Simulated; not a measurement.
# The cluster Sr₂O₃− (doublet): one molecule under many settings

How do the results and run time of the cluster Sr₂O₃− (doublet) respond when the settings are drawn wide?

Computed with an electronic-structure code, Gaussian basis. Level: the settings change from run to run.

## 1. The relaxed structure

The structure was relaxed beforehand with PBE0-D4/def2-SVPD. Sr takes a core potential in def2 sets; no spin-orbit term is included.

5 atoms, charge -1, spin multiplicity 2.

Atoms are counted from 1 here; the program's logs count them from 0.

Bond lengths: Sr1–O3 2.352 Å, Sr1–O4 2.352 Å, Sr1–O5 2.193 Å, Sr2–O3 2.352 Å, Sr2–O4 2.352 Å, Sr2–O5 2.193 Å, O3–O4 1.490 Å. Angles: O3–Sr1–O4 36.9°, O3–Sr1–O5 85.6°, O4–Sr1–O5 85.6°, O3–Sr2–O4 36.9°, O3–Sr2–O5 85.6°, O4–Sr2–O5 85.6°, Sr1–O3–Sr2 87.4°, Sr1–O3–O4 71.5°, Sr2–O3–O4 71.5°, Sr1–O4–Sr2 87.4°, Sr1–O4–O3 71.5°, Sr2–O4–O3 71.5°, Sr1–O5–Sr2 95.6°.

## 2. SPW92/ANO-RCC-VTZP

Options: a point charge of -1.00 e beside it, the search for lower states set to off.

in.yaml reads:

```yaml
crystal:
  periodic: [false, false, false]
  atoms:
    - {symbol: Sr, position_ang: [0.626010, -1.483151, -0.387479]}
    - {symbol: Sr, position_ang: [-0.228837, 1.389111, 0.871659]}
    - {symbol: O, position_ang: [-1.305978, -0.151010, -0.542193]}
    - {symbol: O, position_ang: [-0.213559, 0.510681, -1.309936]}
    - {symbol: O, position_ang: [1.122364, -0.265632, 1.367948]}
basis:
  gaussian: {orbitals: ANO-RCC-VTZP, point_charges: [{charge: -1.00, position_ang: [3.798, -0.417, -0.577]}]}
total_charge: -1
magnetization: {spin_polarized: true, initial_magnetization: 1}
hamiltonian: {xc: {name: SPW92}}
scf: {lower_state_search: off}
```

On the command line:

```console
$ dft run in.yaml --threads 4 --pin off --events-out ev --progress --plain --max-ram 3916MiB
```

Output:

```text
Functional definition: SPW92
  name "SPW92"
  cite "Dirac, Proc. Camb. Phil. Soc. 26, 376 (1930) doi:10.1017/S0305004100016108"
  cite "Slater, Phys. Rev. 81, 385 (1951) doi:10.1103/PhysRev.81.385"
  cite "Perdew & Wang, Phys. Rev. B 45, 13244 (1992) doi:10.1103/PhysRevB.45.13244"
  exchange = slater_x
  correlation = pw_c
these checks for a lower state are left out or cut short: stability, starts, cluster_reference, orbital_swaps, neighbouring_geometries, increment
1550 factors; their error is unknown
mean field evaluation 1: about -178894.3340 eV, gradient 3.9e1 eV
mean field evaluation 2: about -178671.8155 eV, gradient 1.2e2 eV
mean field evaluation 4: about -178898.2381 eV, gradient 2.3e1 eV
mean field evaluation 8: about -178900.7401 eV, gradient 1.2e0 eV
mean field evaluation 16: about -178900.7696 eV, gradient 5.9e-2 eV
mean field -178900.73082840 eV, -6574.4805946731 hartree, gradient 2.2e-6 eV, S^2 0.753674; 0 other end points of the search recorded, 0 dependent functions left out
reference -178900.73087393 eV, -6574.4805963462 hartree; 51, 50 occupied and 133, 134 virtual orbitals, 1550 factors
Total energy: -178900.73087393 eV, -6574.4805963462 hartree
Relativity: scalar
Checks for a lower state left out: stability, starts, cluster_reference, orbital_swaps, neighbouring_geometries, increment
```

Wall time 5.5 s (4 threads of Arm Neoverse V1, shared host).

⟨S²⟩ 0.754.

## 3. wB97M-V/def2-TZVP

Options: restricted open-shell orbitals, atoms shaken by 0.15 Å.

in.yaml reads:

```yaml
crystal:
  periodic: [false, false, false]
  atoms:
    - {symbol: Sr, position_ang: [0.566183, -1.621451, -0.361214]}
    - {symbol: Sr, position_ang: [-0.170632, 1.376689, 0.819262]}
    - {symbol: O, position_ang: [-1.153176, -0.344923, -0.368517]}
    - {symbol: O, position_ang: [-0.420205, 0.453323, -1.267526]}
    - {symbol: O, position_ang: [0.957060, -0.320378, 1.183967]}
basis:
  gaussian: {orbitals: def2-TZVP}
total_charge: -1
magnetization: {spin_polarized: false, initial_magnetization: 1}
hamiltonian: {xc: {name: wB97M-V}}
scf: {omitted_lower_state_checks: [starts]}
```

Launched as before.

Output (excerpt; [...] marks lines left out):

```text
Functional definition: wB97M-V
  name "wB97M-V"
  cite "Mardirossian & Head-Gordon, J. Chem. Phys. 144, 214110 (2016) doi:10.1063/1.4952647"
  cite "Becke, J. Chem. Phys. 107, 8554 (1997) doi:10.1063/1.475007"
  cite "Vydrov & Van Voorhis, J. Chem. Phys. 133, 244103 (2010) doi:10.1063/1.3521275"
  # Of w^i u^j: cxij and so on, Table III.
[...]
  gx(w, u) = 1 - cx + cx01*u + cx10*w
  gss(w, u) = css00 + css04*u^4 + css10*w + css20*w^2 + css43*w^4*u^3
  gos(w, u) = cos00 + cos10*w + (cos20 + cos21*u)*w^2 + (cos60 + cos61*u)*w^6
[...]
      + integral(e_c_pw_mod_opposite_spin*gos(b97_w_opposite, b97_u_opposite)) + vv10(b, c)
[...]
1079 factors; their error is unknown
303 factors; integrals over basis functions are off by at most 2.5e-5 eV
[...]
mean field -7811.11028077 eV, -287.0530082575 hartree, gradient 6.1e-6 eV, S^2 0.750000; 0 other end points of the search recorded, 0 dependent functions left out
reference -7811.11031295 eV, -287.0530094400 hartree; 23, 22 occupied and 136, 137 virtual orbitals, 1079 factors
Total energy: -7811.11031295 eV, -287.0530094400 hartree
Checks for a lower state left out: starts
```

It took 41 s on 4 threads of Arm Neoverse V1, shared host; peak memory 1.1 GiB.

## 4. PBE0/def2-mTZVPP

This run has charge 0, multiplicity 1, coordinates scaled by 1.05, D3(BJ) with three-body dispersion, the search for lower states set to light.

in.yaml reads:

```yaml
crystal:
  periodic: [false, false, false]
  atoms:
    - {symbol: Sr, position_ang: [0.657311, -1.557308, -0.406853]}
    - {symbol: Sr, position_ang: [-0.240279, 1.458567, 0.915242]}
    - {symbol: O, position_ang: [-1.371277, -0.158561, -0.569303]}
    - {symbol: O, position_ang: [-0.224237, 0.536216, -1.375432]}
    - {symbol: O, position_ang: [1.178482, -0.278913, 1.436346]}
basis:
  gaussian: {orbitals: def2-mTZVPP}
hamiltonian: {xc: {name: PBE0}, dispersion: d3bjatm}
scf: {lower_state_search: light}
output: {forces: true}
```

The command is unchanged.

Output (excerpt; [...] marks lines left out):

```text
Functional definition: PBE0
  name "PBE0"
  cite "Adamo & Barone, J. Chem. Phys. 110, 6158 (1999) doi:10.1063/1.478522"
  cite "Perdew, Burke & Ernzerhof, Phys. Rev. Lett. 77, 3865 (1996) doi:10.1103/PhysRevLett.77.3865"
  parent pbe
[...]
1097 factors; their error is unknown
[...]
mean field -7809.51451226 eV, -286.9943648465 hartree, gradient 7.1e-5 eV, S^2 0.000000; 0 other end points of the search recorded, 0 dependent functions left out
[...]
reference -7809.51456071 eV, -286.9943666269 hartree; 22, 22 occupied and 116, 116 virtual orbitals, 1097 factors
Total energy: -7809.61697247 eV, -286.9981301897 hartree
Atom 0 at     0.657311    -1.557308    -0.406853 Å, force    -0.727275     2.326461     0.969930 eV/Å
Atom 1 at    -0.240279     1.458567     0.915242 Å, force     0.652184    -2.308525    -1.061962 eV/Å
Atom 2 at    -1.371277    -0.158561    -0.569303 Å, force     1.642437     0.483554     0.012098 eV/Å
Atom 3 at    -0.224237     0.536216    -1.375432 Å, force    -0.428634    -0.770906     1.467577 eV/Å
Atom 4 at     1.178482    -0.278913     1.436346 Å, force    -1.138713     0.269417    -1.387643 eV/Å
Dipole moment:     0.126325    -0.029960     0.154128 e Å
```

Run time: 2 s. Hardware: 4 threads of Arm Neoverse V1, shared host.

Largest force 2.623 eV/Å, dipole 0.97 D.

## 5. The runs in one table

```tsv
level	charge	multiplicity	geometry	functions	energy (eV)	time
SPW92/ANO-RCC-VTZP	-1	2	relaxed, point charge	184	-178900.731	5.5 s
wB97M-V/def2-TZVP	-1	2	shaken	159	-7811.110	41 s
PBE0/def2-mTZVPP	0	1	scaled	138	-7809.617	2 s
```

## 6. What came out

```
quantity                    value
    runs                        3
quickest    PBE0/def2-mTZVPP, 2 s
 slowest  wB97M-V/def2-TZVP, 41 s
```

What this shows: The runs differ in state or geometry as well as level, so their energies can't be set against each other. wB97M-V/def2-TZVP took 21 times as long as PBE0/def2-mTZVPP. The jobs differ in tasks and options as well as level.
